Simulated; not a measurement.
# TiSiH2 (quintet): inputs that go wrong at distance Ti1–Si2 = 2.040 Å

2 inputs are run for TiSiH2 (quintet) as typed; the log has to tell whether the result can be used and what must change.

Program: an electronic-structure code, Gaussian basis. Level of theory: the settings change from run to run. These are calculated values, not measurements.

## 1. The system

The geometry derives from a PBE0/def2-TZVP stationary point (not a proven minimum). One bond is set to the value named and the two fragments are kept rigid. Outer-core shells of the metal stay frozen.

4 atoms, charge 0, spin multiplicity 5.

Atoms are counted from 1 here; the program's logs count them from 0.

Bond lengths: Ti1–Si2 2.040 Å, Ti1–H3 1.742 Å, Ti1–H4 1.742 Å. Angles: Si2–Ti1–H3 118.7°, Si2–Ti1–H4 118.7°, H3–Ti1–H4 122.5°.

## 2. Try 1

File in.yaml:

```yaml
crystal:
  periodic: [false, false, false]
  atoms:
    - {symbol: Ti, position_ang: [0.000000, 0.000000, 0.713189]}
    - {symbol: Si, position_ang: [0.000000, 0.000000, -1.326811]}
    - {symbol: H, position_ang: [0.000000, 1.527869, 1.550672]}
    - {symbol: H, position_ang: [0.000000, -1.527869, 1.550672]}
basis:
  gaussian: {orbitals: def2-SVP}
magnetization: {spin_polarized: true, initial_magnetization: 4}
hamiltonian: {xc: {name: r2SCAN}}
correlation: {method: ccsd_t, electrons: outside_noble_gas}
scf: {lower_state_search: light}
symmetry: c1
```

Launch:

```
$ dft run in.yaml --threads 1 --pin off --events-out ev --progress --plain --max-ram 2393MiB
```

Output:

```text
Error: YAML parse error: error: line 14 column 1: unknown field `symmetry`, expected one of crystal, accuracy, basis, kpoints, hamiltonian, magnetization, projection, total_charge, correlation, batch, efield, external_charges, scf, relax, neb, saddle, md, ramp, phonons, dielectric, real_time, elastic, magnetic_configurations, gw, evaluate, workflow, output, checkpoint, execution
  --> <input>:14:1
   |
12 | correlation: {method: ccsd_t, electrons: outside_noble_gas}
13 | scf: {lower_state_search: light}
14 | symmetry: c1
   | ^ unknown field `symmetry`, expected one of crystal, accuracy, basis, kpoints, hamiltonian, magnetization, projection, total_charge, correlation, batch, efield, external_charges, scf, relax, neb, saddle, md, ramp, phonons, dielectric, real_time, elastic, magnetic_configurations, gw, evaluate, workflow, output, checkpoint, execution
```

It took 0.03 s on 1 thread of Intel Xeon 6975P-C, shared host.

What is wrong: The run was refused. The input holds a key that the program doesn't read here. To mend it, remove it or spell it as the reference does.

## 3. Try 2

File in.yaml:

```yaml
crystal:
  periodic: [false, false, false]
  atoms:
    - {symbol: Ti, position_ang: [0.000000, 0.000000, 0.713189]}
    - {symbol: Si, position_ang: [0.000000, 0.000000, -1.326811]}
    - {symbol: H, position_ang: [0.000000, 1.527869, 1.550672]}
    - {symbol: H, position_ang: [0.000000, -1.527869, 1.550672]}
basis:
  gaussian: {orbitals: def2-SVP}
magnetization: {spin_polarized: false, initial_magnetization: 4}
correlation: {method: sc_nevpt2, electrons: outside_noble_gas, active_space: {window: {electrons: 10, orbitals: 2}}}
```

The command is unchanged.

Output:

```text
Functional definition: HF
  name "HF"
  cite "Fock, Z. Phys. 61, 126 (1930) doi:10.1007/BF01340294"
  parent pbe
  exchange = exact_x
  correlation = 0
622 factors; integrals over basis functions are off by at most 1.1e-3 eV
mean field evaluation 1: about -30967.1464 eV, gradient 1.5e1 eV
mean field evaluation 2: about -30967.1876 eV, gradient 1.5e1 eV
mean field evaluation 4: about -30969.4974 eV, gradient 4.4e0 eV
mean field evaluation 8: about -30969.6775 eV, gradient 4.6e-1 eV
mean field evaluation 16: about -30969.6825 eV, gradient 2.7e-6 eV
mean field evaluation 32: about -30969.6768 eV, gradient 2.9e-1 eV
mean field evaluation 64: about -30967.6729 eV, gradient 1.4e1 eV
mean field evaluation 96: about -30969.3809 eV, gradient 9.5e-2 eV
mean field -30969.68249688 eV, -1138.1148397554 hartree, gradient 2.7e-6 eV, S^2 6.000000; 13 other end points of the search recorded, 0 dependent functions left out
reference -30969.68249688 eV, -1138.1148397554 hartree; 21, 17 occupied and 38, 42 virtual orbitals, 622 factors
Error: 10 electrons in 2 orbitals form no window around the highest filled level of the reference
```

It took 2.3 s on 1 thread of Intel Xeon 6975P-C, shared host.

Diagnosis: The run stopped with an error. The active window can't be built from these electrons and orbitals. Fix: choose counts that fit the spin, the electrons and the basis.

## 4. Summary

| try | level | ended | cause | time |
| --- | --- | --- | --- | --- |
| 1 | CCSD(T)/def2-SVP | refused | the input holds a key that the program doesn't read here | 0.03 s |
| 2 | NEVPT2(10,2)/def2-SVP | stopped by an error | the active window can't be built from these electrons and orbitals | 2.3 s |

1 refused, 1 stopped by an error.
